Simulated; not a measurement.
# SiC: a line through a two-coordinate scan, part 2 of 2

Aim: follow the energy of SiC (P6_3mc, No. 186; 8 atoms in the cell) along one coordinate, amplitude of mode 4 (188 cm⁻¹), with the other held at strain +e along z and -e/2 along x and y = 2.33 %.

DFT PBEsol, scalar-relativistic, plane waves, PAW.

**7. The run at (−0.028 Å, 2.33 %)**

The input, input.yaml:

```yaml
crystal:
  lattice:
    - [3.0422075749, 0.0, 0.0]
    - [-1.5211037874, 2.6346290434, 0.0]
    - [0.0, 0.0, 10.3105753774]
  atoms:
    - { symbol: Si, position: [0.6575050729, 0.3333333333, 0.9378278417] }
    - { symbol: Si, position: [0.3424949271, 0.6666666667, 0.4378278417] }
    - { symbol: Si, position: [0.0040052261, 0.0, 0.6878973493] }
    - { symbol: Si, position: [-0.0040052261, 0.0, 0.1878973493] }
    - { symbol: C, position: [0.6694602072, 0.3333333333, 0.7498191684] }
    - { symbol: C, position: [0.3305397928, 0.6666666667, 0.2498191684] }
    - { symbol: C, position: [0.0090771074, 0.0, 0.5004546406] }
    - { symbol: C, position: [-0.0090771074, 0.0, 0.0004546406] }
basis:
  ecutwfc: 520.0
kpoints:
  mp_grid: { grid: [12, 12, 4] }
hamiltonian:
  xc: pbesol
  pseudopotentials: { kind: paw, paw: { folder: soft_1 } }
scf:
  occupations: { method: gaussian, width: 0.05 }
output:
  forces: true
  stress: true
  eigenvalues: true
```

Started as:

```bash
> dft run input.yaml --threads 2 --pin off --max-ram 4096MiB --backend cpu --events-out ev --progress --plain --runs-dir out
```

What it wrote, cut to the lines that bear on the results:

```text
Warning: <dir> the record states the generating functional pbe (its physics header spells it `PBE`), which answers neither for hamiltonian.xc's functional nor for the pbesol family's — results may be inconsistent (PPs are generated against a specific XC)
[...]
Warning: RAYON_NUM_THREADS=2 ignored (pool sized by the plan → 2); use --threads N
[...]
Pseudopotentials: kind: paw
Pseudopotential: Si, paw, valence charge 4, recommended cutoff 420 eV (normal), <dir>
Pseudopotential: C, paw, valence charge 4, recommended cutoff 420 eV (normal), <dir>
Functional definition: PBEsol
[...]
Crystal: 8 atoms, lattice volume = 82.640 Å³
Basis set: ecut = 520 eV, 2223 PW (Γ), exchange–correlation on 48×48×160 points (8 copies of the dense FFT grid, shifted against one another)
Bands: 24, of which v1, the nominal top of the filled ones, is band 16 counted from 1 (15 counted from 0)
Symmetry: 2 space group operations
Space group: P21 (ITA 4), of the structure as read, at distance tolerance 4.4e-5 Å
k-points: 222 of 576 (time reversal used)
[...]
SCF iter   8: F=-3474.739685 eV  HF=-3474.739685 eV  |F-HF|=1.08e-9  |Δ(HF+E_count)|=   7.35e-8  Δρ=3.17e-6  dr2=4.27e-9  ethr=3.13e-10  ⟨swp⟩=13.5  Hψ=30063  notcnv=0
[...]
SCF converged after 8 iterations
Free energy (F): -3474.739685 eV
[...]
E sigma→0 (E₀):  -3474.739685 eV
Fermi energy:    10.535886 eV
[...]
--- Forces (eV/Å), atoms counted from 1 ---
  atom   1  Si     0.10436808     0.00068835    -0.26578765
  atom   2  Si    -0.10436808    -0.00068835    -0.26578765
  atom   3  Si    -0.04558742    -0.00074270    -0.30767893
  atom   4  Si     0.04558742     0.00074270    -0.30767893
  atom   5  C     -0.01269908     0.00132737     0.30178015
  atom   6  C      0.01269908    -0.00132737     0.30178015
  atom   7  C     -0.04251752     0.00018276     0.27164682
  atom   8  C      0.04251752    -0.00018276     0.27164682
[...]
--- Stress (GPa, compression-positive) ---
        6.715296       0.092534       0.000000
        0.092535       6.739065       0.000000
        0.000000       0.000000     -11.919992
  P = ⅓ Tr σ = 0.5115 GPa (5.115 kbar)
--- Band table (eV; the first three rows and the last of 222) ---
[... band rows left out ...]
[...]
```

It took 17 s on 2 threads of Intel Xeon Platinum 8488C (Sapphire Rapids), shared host; peak memory 0.77 GiB.

Energy on the map's scale: 0.12 eV.

**8. Variant: basis.precision f64, n_extra_bands 8, eigensolver.kind davidson, ecutwfc left out**

Changes to input.yaml since step 7:

```diff
@@ -15,3 +15,3 @@
 basis:
-  ecutwfc: 520.0
+  precision: f64
 kpoints:
@@ -23,5 +23,7 @@
   occupations: { method: gaussian, width: 0.05 }
+  n_extra_bands: 8
+  eigensolver: { kind: davidson }
 output:
   forces: true
+  eigenvalues: true
   stress: true
-  eigenvalues: true
```

Started as:

```bash
> dft run input.yaml --threads 2 --pin off --max-ram 4096MiB --backend cpu --events-out ev --progress --plain --runs-dir out
```

What it wrote, cut to the lines that bear on the results:

```text
Warning: <dir> the record states the generating functional pbe (its physics header spells it `PBE`), which answers neither for hamiltonian.xc's functional nor for the pbesol family's — results may be inconsistent (PPs are generated against a specific XC)
[...]
Warning: RAYON_NUM_THREADS=2 ignored (pool sized by the plan → 2); use --threads N
scf.n_extra_bands = 8 over 16 filled bands (N_el = 32.0): the run solves 24 bands
[...]
[... 4 set-up lines as earlier in the session ...]
[...]
Crystal: 8 atoms, lattice volume = 82.640 Å³
Basis set: ecut = 420 eV, 1583 PW (Γ), exchange–correlation on 48×48×144 points (8 copies of the dense FFT grid, shifted against one another)
Bands: 24, of which v1, the nominal top of the filled ones, is band 16 counted from 1 (15 counted from 0)
[... 1 set-up line as earlier in the session ...]
[...]
the search or the solves at the SCF's close seem to have found levels that the self-consistency loop had missed (the run counts 1). By its estimate they hold under 1e-12 electrons; where the run keeps them, the occupations were computed again with them
[...]
SCF converged after 8 iterations
Free energy (F): -3474.731768 eV
[...]
E sigma→0 (E₀):  -3474.731768 eV
Fermi energy:    10.536207 eV
[...]
--- Forces (eV/Å), atoms counted from 1 ---
  atom   1  Si     0.10435159     0.00068706    -0.26599423
  atom   2  Si    -0.10435159    -0.00068706    -0.26599423
  atom   3  Si    -0.04561971    -0.00074191    -0.30803678
  atom   4  Si     0.04561971     0.00074191    -0.30803678
  atom   5  C     -0.01264832     0.00132637     0.30199839
  atom   6  C      0.01264832    -0.00132637     0.30199839
  atom   7  C     -0.04247822     0.00018237     0.27205062
  atom   8  C      0.04247822    -0.00018237     0.27205062
[...]
--- Stress (GPa, compression-positive) ---
        6.727040       0.092658       0.000000
        0.092658       6.750811       0.000000
        0.000000       0.000000     -11.906405
  P = ⅓ Tr σ = 0.5238 GPa (5.238 kbar)
--- Band table (eV; the first three rows and the last of 222) ---
[... band rows left out ...]
[...]
```

Run time: 17 s. Hardware: 2 threads of Intel Xeon Platinum 8488C (Sapphire Rapids), shared host; peak memory 0.52 GiB.

| run | ending | energy change | pressure (GPa) | gap (eV) | force (eV/Å) | cycles | time |
| --- | --- | --- | --- | --- | --- | --- | --- |
| step 7 | converged | 0 | 0.5 | 1.91 | 0.31 | 8 | 17 s |
| variant | converged | +1.0 meV/atom | 0.5 | 1.91 | 0.31 | 8 | 17 s |

Changing the arithmetic precision, solver and cutoff moves the energy by +1.0 meV/atom.

**9. The run at (0.000 Å, 2.33 %)**

The input, input.yaml:

```yaml
crystal:
  lattice:
    - [3.0422075749, 0.0, 0.0]
    - [-1.5211037874, 2.6346290434, 0.0]
    - [0.0, 0.0, 10.3105753774]
  atoms:
    - { symbol: Si, position: [0.6666666667, 0.3333333333, 0.9378278417] }
    - { symbol: Si, position: [0.3333333333, 0.6666666667, 0.4378278417] }
    - { symbol: Si, position: [0.0, 0.0, 0.6878973493] }
    - { symbol: Si, position: [0.0, 0.0, 0.1878973493] }
    - { symbol: C, position: [0.6666666667, 0.3333333333, 0.7498191684] }
    - { symbol: C, position: [0.3333333333, 0.6666666667, 0.2498191684] }
    - { symbol: C, position: [0.0, 0.0, 0.5004546406] }
    - { symbol: C, position: [0.0, 0.0, 0.0004546406] }
basis:
  ecutwfc: 520.0
kpoints:
  mp_grid: { grid: [12, 12, 4] }
hamiltonian:
  xc: pbesol
  pseudopotentials: { kind: paw, paw: { folder: soft_1 } }
scf:
  occupations: { method: gaussian, width: 0.05 }
output:
  forces: true
  stress: true
  eigenvalues: true
```

Started as:

```bash
> dft run input.yaml --threads 2 --pin off --max-ram 4096MiB --backend cpu --events-out ev --progress --plain --runs-dir out
```

What it wrote, cut to the lines that bear on the results:

```text
Warning: <dir> the record states the generating functional pbe (its physics header spells it `PBE`), which answers neither for hamiltonian.xc's functional nor for the pbesol family's — results may be inconsistent (PPs are generated against a specific XC)
[...]
Warning: RAYON_NUM_THREADS=2 ignored (pool sized by the plan → 2); use --threads N
[...]
[... 4 set-up lines as earlier in the session ...]
[...]
Crystal: 8 atoms, lattice volume = 82.640 Å³
Basis set: ecut = 520 eV, 2223 PW (Γ), exchange–correlation on 48×48×160 points (8 copies of the dense FFT grid, shifted against one another)
Bands: 24, of which v1, the nominal top of the filled ones, is band 16 counted from 1 (15 counted from 0)
Symmetry: 12 space group operations
Space group: P63mc (ITA 186), of the structure as read, at distance tolerance 4.4e-5 Å
k-points: 57 of 576 (time reversal used)
[...]
SCF iter   8: F=-3474.744432 eV  HF=-3474.744432 eV  |F-HF|=1.03e-9  |Δ(HF+E_count)|=   6.98e-8  Δρ=3.21e-6  dr2=4.44e-9  ethr=3.13e-10  ⟨swp⟩=13.6  Hψ=7803  notcnv=0
[...]
SCF converged after 8 iterations
Free energy (F): -3474.744432 eV
[...]
E sigma→0 (E₀):  -3474.744432 eV
Fermi energy:    10.538241 eV
[...]
--- Forces (eV/Å), atoms counted from 1 ---
  atom   1  Si     0.00000000     0.00000000    -0.26459256
  atom   2  Si    -0.00000000    -0.00000000    -0.26459256
  atom   3  Si    -0.00000000    -0.00000000    -0.30717535
  atom   4  Si     0.00000000     0.00000000    -0.30717535
  atom   5  C      0.00000000    -0.00000000     0.30009258
  atom   6  C      0.00000000     0.00000000     0.30009258
  atom   7  C      0.00000000     0.00000000     0.27163585
  atom   8  C      0.00000000    -0.00000000     0.27163585
[...]
--- Stress (GPa, compression-positive) ---
        6.735218      -0.000000      -0.000000
       -0.000000       6.735218       0.000000
       -0.000000       0.000000     -11.921806
  P = ⅓ Tr σ = 0.5162 GPa (5.162 kbar)
--- Band table (eV; the first three rows and the last of 57) ---
[... band rows left out ...]
[...]
```

Wall time 4.5 s (2 threads of Intel Xeon Platinum 8488C (Sapphire Rapids), shared host); peak memory 0.45 GiB.

Energy on the map's scale: 0.11 eV.

**10. What came out**

This closing draws on all 2 parts.

```
amplitude of mode 4 (188 cm⁻¹), largest displacement in the unstrained cell (Å)  step  energy (eV)  slope (eV per Å)  pressure (GPa)  band gap on the k-mesh (eV)  largest force on an atom (eV/Å)
                                                                         −0.141     3         0.23             −1.68           0.401                        1.788                             0.59
                                                                         −0.113     4         0.19             −1.34           0.442                        1.819                             0.50
                                                                         −0.085     5         0.15             −1.01           0.474                        1.850                             0.42
                                                                         −0.056     6         0.13             −0.67           0.497                        1.882                             0.34
                                                                         −0.028     7         0.12             −0.34           0.511                        1.914                             0.31
                                                                          0.000     9         0.11              0.00           0.516                        1.947                             0.31
                                                                          0.028     –         0.12              0.34           0.511                        1.914                             0.31
                                                                          0.056     –         0.13              0.67           0.497                        1.882                             0.34
                                                                          0.085     –         0.15              1.01           0.474                        1.850                             0.42
                                                                          0.113     –         0.19              1.34           0.442                        1.819                             0.50
                                                                          0.141     –         0.23              1.68           0.401                        1.788                             0.59
```

Energies count from the relaxed high-symmetry cell. Rows without a step come from runs not printed here or follow by symmetry. Slopes come from the forces (and the stress, where the cell changes), not from differences of energies.

| run | outcome |
| --- | --- |
| step 8, run with basis.precision f64, n_extra_bands 8, eigensolver.kind davidson, ecutwfc left out (against step 7) | +1.0 meV/atom |

What this shows: Of the points computed the energy is lowest at 0.000 Å, 0.11 eV from the zero. A fit to energies and slopes at the lowest point and its two neighbours puts the minimum at 0.0000 Å, with a curvature of about 12 eV per Å². The highest point computed, at −0.141 Å, lies 0.12 eV above the lowest. This is one cut through a surface in two coordinates; the map's lowest point lies off it. With the other coordinates free, the energies away from the reference would be the same or lower.

These are semilocal Kohn-Sham gaps, which aren't the measured quantity. Such gaps usually fall short of the measured ones.
